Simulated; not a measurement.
# Be4CN: what a guessed cell relaxes into, part 3 of 3

Where does this trial cell of Be4CN go when cell and atoms are let free?

DFT PBE, scalar-relativistic, plane waves, PAW.

## (5) Changing settings: accuracy high, ecutwfc left out

The input, input.yaml:

```yaml
crystal:
  lattice:
    - [2.0424756778, -2.6131626368, 0.0]
    - [2.0424756778, 2.6131626368, 0.0]
    - [0.0, 0.0, 4.1500527774]
  atoms:
    - { symbol: Be, position: [0.680278846, 0.319721154, 0.0] }
    - { symbol: Be, position: [0.188277803, 0.811722197, 0.5] }
    - { symbol: Be, position: [0.811722197, 0.188277803, 0.5] }
    - { symbol: Be, position: [0.319721154, 0.680278846, 0.0] }
    - { symbol: C, position: [0.0, 0.0, 0.0] }
    - { symbol: "N", position: [0.5, 0.5, 0.5] }
kpoints:
  mp_grid: { grid: [12, 12, 10] }
hamiltonian:
  xc: pbe
scf:
  occupations: { method: gaussian, width: 0.1 }
output:
  forces: true
  eigenvalues: true
  stress: true
accuracy: high
```

Started as:

```sh
$ dft run input.yaml --threads 1 --pin off --max-ram 2048MiB --backend cpu --events-out ev --progress --plain --runs-dir out
```

What it wrote, cut to the lines that bear on the results:

```text
Warning: RAYON_NUM_THREADS=1 ignored (pool sized by the plan → 1); use --threads N
[...]
Pseudopotentials: kind: paw
Pseudopotential: Be, paw, valence charge 2, recommended cutoff 420 eV (normal), Be.paw
Pseudopotential: C, paw, valence charge 4, recommended cutoff 420 eV (normal), C.paw
Pseudopotential: N, paw, valence charge 5, recommended cutoff 420 eV (normal), N.paw
Functional definition: PBE
[...]
Crystal: 6 atoms, lattice volume = 44.300 Å³
[...]
  atom   6  N      0.00000000    -0.00000000     0.00000000
[...]
--- Stress (GPa, compression-positive) ---
        0.013779       0.000000      -0.000000
        0.000000      -0.036573       0.000000
       -0.000000       0.000000      -0.018139
  P = ⅓ Tr σ = -0.0136 GPa (-0.136 kbar)
--- Band table (eV; the first three rows and the last of 258) ---
  k-point 0: bands = ["-7.7225", "-2.6861", "1.1538", "3.7154", "5.0067", "5.9986", "7.5781", "7.9861", "8.4304", "8.5960", "9.7301", "13.1005", "13.3703", "13.4860", "16.5961"]
[...]
```

Run time: 19 s. Hardware: 1 thread of Arm Neoverse N1, shared host; peak memory 0.42 GiB.

| run | ending | energy change | pressure (GPa) | gap (eV) | force (eV/Å) | cycles | time |
| --- | --- | --- | --- | --- | --- | --- | --- |
| step 4 | converged | 0 | 0.0 | 0.00 | 0.00 | - | 4.4 min |
| variant | converged | 0.0 meV/atom | 0.0 | 0.00 | 0.00 | 8 | 19 s |

The changed input (accuracy level) leaves the energy the same to the digits printed.

## (6) Results

What follows sums up all 3 parts. Changes of volume or cell count from the first structure of part 1.

```
                                                              quantity                                                                      value
                                symmetry at the end (tolerance 0.05 Å)                                                  space group Cmmm (No. 65)
                                                     conventional cell  a = 4.085 Å, b = 5.226 Å, c = 4.150 Å, α = 90.00°, β = 90.00°, γ = 90.00°
                                                                volume                                                               7.38 Å³/atom
energy over the elements (uncorrected; H, N, O, F and Cl as molecules)                                                              +0.61 eV/atom
                                                       gap on the mesh                                                               none (metal)
```

The space group Cmmm (No. 65) is kept, and the volume per atom shrinks by 1.5 % from the first guess. With a positive formation energy it can't be a ground state. No finished test with a distortion of lower symmetry is shown, so the end may be a saddle point. Spin polarisation is off in the runs that give these values; a magnetic solution could lie lower. Where forces pass 15 eV/Å atoms stand far too close, the PAW spheres overlap strongly and those numbers are rough.
